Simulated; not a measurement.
# Ag3Sb: one candidate structure, part 3 of 3

Where does Ag3Sb go from the start given, structure reported for this formula (Pmmn, No. 59)?

DFT PBE, scalar-relativistic, plane waves, PAW.

### Step 4. Changed: mp_grid.grid [4, 3, 4], preconditioner ldos, mixing.algorithm msr1, mixing.beta 0.1, mixing.ndim 4

File input.yaml:

```yaml
crystal:
  lattice:
    - [4.9247883419, 0.0, 0.0]
    - [0.0, 6.0381277572, 0.0]
    - [0.0, 0.0, 5.3561984675]
  atoms:
    - { symbol: Ag, position: [0.0, 0.2517159565, 0.1542123447] }
    - { symbol: Ag, position: [0.0, 0.7482840435, 0.1542123447] }
    - { symbol: Ag, position: [0.5, 0.7517159565, 0.8457876553] }
    - { symbol: Ag, position: [0.5, 0.2482840435, 0.8457876553] }
    - { symbol: Ag, position: [0.5, 0.0, 0.3266937001] }
    - { symbol: Ag, position: [0.0, 0.5, 0.6733062999] }
    - { symbol: Sb, position: [0.0, 0.0, 0.6664046403] }
    - { symbol: Sb, position: [0.5, 0.5, 0.3335953597] }
basis:
  ecutwfc: 420
kpoints:
  mp_grid: { grid: [4, 3, 4] }
hamiltonian:
  xc: pbe
scf:
  occupations: { method: gaussian, width: 0.1 }
  mixing: { preconditioner: ldos, algorithm: msr1, beta: 0.1, ndim: 4 }
output:
  forces: true
  eigenvalues: true
  stress: true
```

Command:

```bash
$ dft run input.yaml --threads 1 --pin off --max-ram 2560MiB --backend cpu --events-out ev --progress --plain --runs-dir out
```

Output, cut to the lines that bear on the results:

```text
Warning: RAYON_NUM_THREADS=1 ignored (pool sized by the plan → 1); use --threads N
[...]
Pseudopotentials: kind: paw
Pseudopotential: Ag, paw, valence charge 19, recommended cutoff 420 eV (normal), Ag.paw
Pseudopotential: Sb, paw, valence charge 15, recommended cutoff 420 eV (normal), Sb.paw
Functional definition: PBE
[...]
Crystal: 8 atoms, lattice volume = 159.275 Å³
[...]
  atom   5  Ag     0.00000000     0.00000000    -0.04587727
  atom   6  Ag     0.00000000     0.00000000     0.04587727
  atom   7  Sb     0.00000000     0.00000000    -0.04577171
  atom   8  Sb     0.00000000     0.00000000     0.04577171
[...]
--- Stress (GPa, compression-positive) ---
        0.795421       0.000000       0.000000
        0.000000      -0.070233       0.000000
        0.000000       0.000000      -0.023851
  P = ⅓ Tr σ = 0.2338 GPa (2.338 kbar)
--- Band table (eV; the first three rows and the last of 18) ---
[...]
```

It took 12 s on 1 thread of Arm Neoverse V2, shared host; peak memory 0.5 GiB.

```
    run     ending  energy change  pressure (GPa)  gap (eV)  force (eV/Å)  cycles     time
 step 3  converged              0             0.0      0.00          0.00       -  7.3 min
variant  converged  -0.4 meV/atom             0.2      0.00          0.05       8     12 s
```

Changing the k-point mesh and mixing moves the energy by -0.4 meV/atom, and the largest force goes from 0.00 to 0.05 eV/Å. The energy is not variational in the mesh, so the sign tells nothing.

### Step 5. Results

This closing draws on all 3 parts. Changes of volume or cell count from the first structure of part 1.

Formation energies count from the elements, computed with the same settings in runs not shown here.

| quantity | value |
| --- | --- |
| cell | a = 4.925 Å, b = 6.038 Å, c = 5.356 Å, α = 90.00°, β = 90.00°, γ = 90.00° |
| space group | Pmmn (No. 59) |
| volume | 19.91 Å³/atom |
| gap on the mesh | none (metal) |
| formation energy from the elements | +0.024 eV/atom |

The space group stayed Pmmn, and from the first guess the volume went from 19.03 to 19.91 Å³/atom. The formation energy of +0.02 eV/atom is positive, so the elements lie lower than this structure; another structure of the compound can lie lower. The runs treat Sb without spin-orbit coupling.
